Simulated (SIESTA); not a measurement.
Runs of SIESTA 5.4.2 on YSeO. The cell holds a slab with vacuum, 6 atoms: a = 3.831 Å, b = 3.831 Å, c = 21.799 Å, α = 90.00°, β = 90.00°, γ = 120.00°. 

```tsv
level	U	gap on the mesh (eV)	largest force (eV/Å)
PBE+U	Y d U = 6 eV	none	1.72
PBE	-	none	(a)
PBE+U	Y d U = 8 eV	none	2.05
PBE+U	Y d U = 4 eV	none	1.41
PBE+U	Y d U = 2 eV	none	(b)
```

Alike in all rows: task single point; potentials or basis PseudoDojo 0.4 standard (PBE files), DZP (energy shift 0.003 Ry; two zetas on semicore shells); no spin polarisation; cell as given; k mesh 8 × 8 × 1; smearing fermi-dirac 0.05 eV; grid cutoff 800 Ry; energy shift 0.003 Ry.

**Question.** Estimate the missing entries.

**Answer.** (a) 0.83; (b) 1.12.

Caveats: the basis of atomic orbitals isn't converged, which shifts pressures, moduli and gaps; U without spin polarisation on a metal has little footing (some runs).

A k mesh can miss the band edges, and the runs leave out spin-orbit coupling on Se, Y.

A gap of «none» marks a metal or a gap under the smearing width.

Not every run made on this cell is shown here.

Wall-clock times with 6 atoms in the input: PBE single point, 2.4 min; PBE+U single point (4 runs), 5 to 7.9 min each. They ran on one thread of Arm Neoverse V1. Each time covers all that its run computed. The hosts were shared, so the times are rough.
